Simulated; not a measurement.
# TiSi2: response to strain, part 2 of 2

TiSi2 is deformed so: zz strain of -2 %. What stress and forces result, by LAPW, PAW and all-electron datasets made for the crystal?

DFT PBE; a database cell (COD). «Crystal datasets» are all-electron PAW datasets made for this crystal. Earlier steps stand in the parts before.

### Step 5. All-electron PAW on datasets made for the crystal

File input.yaml:

```yaml
crystal:
  lattice:
    - [0.0, 4.118, 4.17627]
    - [2.3865, 0.0, 4.17627]
    - [2.3865, 4.118, 0.0]
  atoms:
    - { symbol: Ti, position: [0.75, 0.75, 0.75] }
    - { symbol: Ti, position: [0.5, 0.5, 0.5] }
    - { symbol: Si, position: [0.083, 0.417, 0.083] }
    - { symbol: Si, position: [0.417, 0.083, 0.417] }
    - { symbol: Si, position: [0.167, 0.833, 0.167] }
    - { symbol: Si, position: [0.833, 0.167, 0.833] }
kpoints:
  mp_grid: { grid: [8, 8, 8] }
scf:
  occupations: { method: fermi_dirac, width: 0.08 }
hamiltonian:
  xc: pbe
  pseudopotentials: { kind: all_electron, datasets: crystal }
output:
  forces: true
  stress: true
  eigenvalues: true
  efg: { contact_densities: true }
```

On the command line:

```sh
$ dft run input.yaml --threads 2 --pin off --max-ram 6144MiB --backend cpu --events-out ev --progress --plain --runs-dir out
```

What it wrote:

```text
hamiltonian.pseudopotentials.datasets: crystal makes datasets for this crystal and solves the spheres of its atoms anew in each pass: cutoff 280.0 eV, the density's 1120.0 eV; for an error of 0.50 meV an atom under PBE, 3.0 meV for the cell; an energy difference from a run of another recipe may be off by several times the error for the cell, under r2SCAN by more, where some 0.1 meV an atom stays at smaller errors; Si in spheres of 1.122 Å, 4 of its electrons in bands, 8 on its site; Ti in spheres of 1.376 Å, 4 of its electrons in bands, 8 on its site; only band paths and densities of states list, in semicore columns, the levels of the semicore shells that are solved separately: 2s of Si, 2p of Si, 3s of Ti, 3p of Ti
Engine: dft
Pseudopotentials: kind: all_electron
Pseudopotential: Ti, paw, valence charge 12, recommended cutoff 280 eV (normal), Koelling and Harmon's equation, gaussian nucleus
Pseudopotential: Si, paw, valence charge 12, recommended cutoff 280 eV (normal), Koelling and Harmon's equation, gaussian nucleus
Functional definition: PBE
  parameter kappa = 0.804
  parameter beta = 0.06672455060314922
  exchange = pbe_x(kappa = kappa, mu = beta*pi^2/3)
  correlation = pbe_c(beta = beta)
Crystal: 6 atoms, lattice volume = 82.085 Å³
Basis set: ecut = 280 eV, 883 PW (Γ), exchange–correlation on 72×54×54 points (8 copies of the dense FFT grid, shifted against one another)
Bands: 18, of which v1, the nominal top of the filled ones, is band 12 counted from 1 (11 counted from 0)
Symmetry: 8 space group operations
Space group: Fddd (ITA 70), of the structure as read, at distance tolerance 4.3e-5 Å
k-points: 95 of 512
Non-local potential: Ti, projectors of the file, l = 0: 1, l = 1: 1, l = 2: 2
Non-local potential: Si, projectors of the file, l = 0: 1, l = 1: 1
PAW form: soft (Blöchl's): semilocal exchange-correlation on the pseudo side does not see the compensation charge
PAW one-centre angular grid: Ti, 590 points (default); XC on its mesh's 1951 points in the sphere
PAW one-centre angular grid: Si, 110 points (default); XC on its mesh's 1933 points in the sphere
Initial density: superposition of atomic densities (neutral atoms: chi_scale 0, normalization atom)
Initial wavefunctions: pseudopotential atomic-orbital guess
Functional: x = pbe(κ = 0.804, μ = 0.2195149727645171), c = pbe(β = 0.06672455060314922)
iter 1 solved again at ethr=5.26e-3 eV; its pass at ethr=1.00e-1 eV (dr2=1.26e0 eV) is discarded
SCF iter   1: F=—  HF=-78039.394493 eV  |F-HF|=—  |Δ(HF+E_count)|=         —  Δρ=3.82e-2  dr2=1.19e0  ethr=5.26e-3  ⟨swp⟩=3.6  Hψ=11736  notcnv=0
preconditioner: auto → Kerker (q_TF=auto, 2.223 Å⁻¹)  [metal: Δε(μ)=0.016 eV  Ē_g=6.647 eV  σ=0.080 eV  W_gap=0.05  n_scr=16 (ndim 8)  ℏωp=20.1 eV  f_vac=0.000  D(μ)=1.88/eV (n_scr^D=12)]
SCF iter   2: F=—  HF=-78039.173891 eV  |F-HF|=—  |Δ(HF+E_count)|=   2.21e-1  Δρ=2.16e-2  dr2=4.72e-1  ethr=4.98e-3  ⟨swp⟩=2.1  Hψ=3429  notcnv=0  defer=2
iter 3 solved again at ethr=1.96e-4 eV; its pass at ethr=1.97e-3 eV (dr2=4.70e-2 eV) is discarded
SCF iter   3: F=—  HF=-78039.033574 eV  |F-HF|=—  |Δ(HF+E_count)|=   1.40e-1  Δρ=7.62e-3  dr2=4.56e-2  ethr=1.96e-4  ⟨swp⟩=3.7  Hψ=8267  notcnv=0  defer=21
SCF iter   4: F=—  HF=-78039.023974 eV  |F-HF|=—  |Δ(HF+E_count)|=   9.60e-3  Δρ=2.65e-3  dr2=5.08e-3  ethr=1.90e-4  ⟨swp⟩=3.1  Hψ=3714  notcnv=0  defer=8
SCF iter   5: F=—  HF=-78039.023293 eV  |F-HF|=—  |Δ(HF+E_count)|=   6.81e-4  Δρ=1.55e-3  dr2=3.44e-3  ethr=2.12e-5  ⟨swp⟩=3.9  Hψ=3823  notcnv=0  defer=4
SCF iter   6: F=—  HF=-78039.022678 eV  |F-HF|=—  |Δ(HF+E_count)|=   6.15e-4  Δρ=1.50e-4  dr2=2.60e-5  ethr=1.43e-5  ⟨swp⟩=3.2  Hψ=3412  notcnv=0  defer=3
SCF iter   7: F=—  HF=-78039.022704 eV  |F-HF|=—  |Δ(HF+E_count)|=   2.66e-5  Δρ=1.24e-4  dr2=2.61e-5  ethr=1.08e-7  ⟨swp⟩=4.3  Hψ=5882  notcnv=0  defer=4
SCF iter   8: F=—  HF=-78039.022700 eV  |F-HF|=—  |Δ(HF+E_count)|=   4.07e-6  Δρ=5.09e-5  dr2=4.38e-6  ethr=1.08e-7  ⟨swp⟩=2.0  Hψ=2920  notcnv=0  defer=1
SCF iter   9: F=-78039.022700 eV  HF=-78039.022700 eV  |F-HF|=7.91e-8  |Δ(HF+E_count)|=   9.98e-8  Δρ=9.17e-6  dr2=7.46e-8  ethr=1.83e-8  ⟨swp⟩=3.6  Hψ=3532  notcnv=0
SCF 1 converged in 9 iterations: F = -78039.022701 eV  dr2 = 7.46e-8
  Residual-converged pass: ⟨swp⟩=5.5  Hψ=6174  notcnv=0  max |occ|·‖R‖ = 6.7e-6 eV (tolerance 6.7e-6 eV)  dr2=5.92e-8  dr2_onsite=6.52e-8  max |Δocc| = 1.7e-8
SCF converged after 9 iterations
Free energy (F): -78039.022701 eV
Harris-Foulkes:  -78039.022701 eV  (|F-HF|=7.91e-8)
Internal energy: -78038.980551 eV  (E = F + TS)
E sigma→0 (E₀):  -78039.001626 eV
Entropy (-TS):   -0.042150 eV (-7.025 meV/atom)
Past the cutoff: the bands carry plane waves up to 1.75 times it, of which those up to 1.5 times it add -0.000117 eV an atom, each by itself; the spheres take 0.000035 eV an atom off the energy for waves past 1.75 times it
By the cutoff:   a pressure is off by up to 0.005 GPa (1.2 times the spheres' own share and the shells' term, over an atom's volume, and 0.004 GPa: a bound that held against runs at twice the plane waves)
Past the cutoffs: a stress includes 0.0024 GPa for waves and charges beyond them, in addition to the slope of what the spheres take
In the spheres:  the bands' charges fall short by 9.0e-8 e at most (sound up to 1e-3), those of shells solved beside the bands by 2.6e-6 e (sound up to 5e-4)
Fermi energy:    14.325904 eV
--- Per-component energies (eV) ---
  The terms above E_closure are by the made datasets' own strengths, without shells solved beside the bands.
--- Forces (eV/Å), atoms counted from 1 ---
  atom   1  Ti     0.00000000     0.00000000     0.00000000
  atom   2  Ti     0.00000000     0.00000000     0.00000000
  atom   3  Si     0.00000000     0.18040963     0.00000000
  atom   4  Si     0.00000000    -0.18040963     0.00000000
  atom   5  Si     0.00000000    -0.18040963     0.00000000
  atom   6  Si     0.00000000     0.18040963     0.00000000
  max |Σ_I F_I| component: 5.55e-17 eV/Å
--- Stress (GPa, compression-positive) ---
        4.720816       0.000000       0.000000
        0.000000       2.423084       0.000000
        0.000000       0.000000      11.556185
  P = ⅓ Tr σ = 6.2334 GPa (62.334 kbar)
  It holds what live shells' own plane waves past their cutoff add
--- PAW observables at the nuclei: V_zz in 10²¹ V/m², potentials from the cell's mean, atoms counted from 1 ---
  atom   1  Ti V_zz =    -1.810640   η = 0.8692   by run symmetry: allowed
            electrostatic potential = -2532.250797 V   contact ρ = 56829.849151 e/Å³
  atom   2  Ti V_zz =    -1.810640   η = 0.8692   by run symmetry: allowed
            electrostatic potential = -2532.250797 V   contact ρ = 56829.849151 e/Å³
  atom   3  Si V_zz =    -3.765841   η = 0.1721   by run symmetry: allowed
            electrostatic potential = -1364.907054 V   contact ρ = 12821.680252 e/Å³
  atom   4  Si V_zz =    -3.765841   η = 0.1721   by run symmetry: allowed
            electrostatic potential = -1364.907054 V   contact ρ = 12821.680252 e/Å³
  atom   5  Si V_zz =    -3.765841   η = 0.1721   by run symmetry: allowed
            electrostatic potential = -1364.907054 V   contact ρ = 12821.680252 e/Å³
  atom   6  Si V_zz =    -3.765841   η = 0.1721   by run symmetry: allowed
            electrostatic potential = -1364.907054 V   contact ρ = 12821.680252 e/Å³
--- Band table (eV; the first three rows and the last of 95) ---
  k-point 0: bands = ["1.6244", "7.5647", "8.4903", "8.9326", "9.4573", "10.4528", "10.4735", "11.8477", "12.1243", "12.2764", "12.5257", "12.7487", "13.3783", "16.4619", "17.5195", "17.7752"]
  k-point 1: bands = ["1.7919", "7.3434", "7.8713", "8.7467", "9.7285", "10.5221", "10.8363", "11.6529", "12.0534", "12.2623", "12.8255", "13.1068", "13.3579", "16.2883", "17.3970", "17.4950"]
  k-point 2: bands = ["2.2790", "6.7355", "6.9253", "8.6639", "9.5440", "10.3523", "11.2795", "11.5631", "12.5092", "12.8657", "13.0805", "13.2544", "13.9781", "15.8263", "17.0635", "17.1799"]
  k-point 94: bands = ["3.6418", "3.6418", "9.2741", "9.2741", "9.3107", "9.3107", "11.3442", "11.3442", "12.6504", "12.6504", "13.2652", "13.2652", "15.3329", "15.3329", "17.6145", "17.6145"]
```

It took 12 s on 2 threads of Intel Xeon 6975P-C (Granite Rapids), shared host; peak memory 1 GiB.

Result: pressure 6.23 GPa; no gap; largest force 0.180 eV/Å; Vzz Ti1 -1.81 (η = 0.87), Si3 -3.77 (η = 0.17) (10²¹ V/m²).

### Step 6. Stress and forces compared

Stress (GPa, compression positive):

```
          method    xx    yy     zz    yz    xz    xy
            LAPW  4.72  2.43  11.55  0.00  0.00  0.00
             PAW  4.72  2.44  11.56  0.00  0.00  0.00
crystal datasets  4.72  2.42  11.56  0.00  0.00  0.00
```

Forces (eV/Å):

```
atom  LAPW x  LAPW y  LAPW z  PAW x   PAW y  PAW z  crystal datasets x  crystal datasets y  crystal datasets z
 Ti1   0.000   0.000   0.000  0.000   0.000  0.000               0.000               0.000               0.000
 Ti2   0.000   0.000   0.000  0.000   0.000  0.000               0.000               0.000               0.000
 Si3   0.000   0.180   0.000  0.000   0.180  0.000               0.000               0.180               0.000
 Si4   0.000  -0.180   0.000  0.000  -0.180  0.000               0.000              -0.180               0.000
 Si5   0.000  -0.180   0.000  0.000  -0.180  0.000               0.000              -0.180               0.000
 Si6   0.000   0.180   0.000  0.000   0.180  0.000               0.000               0.180               0.000
```

```
          method  pressure (GPa)  largest force (eV/Å)  Vzz Ti1 (10²¹ V/m²)  Vzz Si3 (10²¹ V/m²)  SCF cycles, all passes
            LAPW            6.23                 0.180                    –                    –                       9
             PAW            6.24                 0.180                -1.86                -3.77                       6
crystal datasets            6.23                 0.180                -1.81                -3.77                       9
```

### Step 7. Summary of results

This closing draws on all 2 parts.

| quantity | value |
| --- | --- |
| pressure | LAPW 6.23, PAW 6.24, crystal datasets 6.23 GPa |
| largest shear or deviatoric stress (LAPW) | 5.32 GPa |

What this shows: The largest part of the stress beyond the pressure is 5.32 GPa in size, in the zz component; the atoms are carried along and not relaxed. No run of the undeformed cell stands beside it, so the pressure holds what the given cell had before the change. PAW: stress within 0.02 GPa of LAPW, forces within 1 meV/Å. Crystal datasets: stress within 0.01 GPa of LAPW, forces within 1 meV/Å.
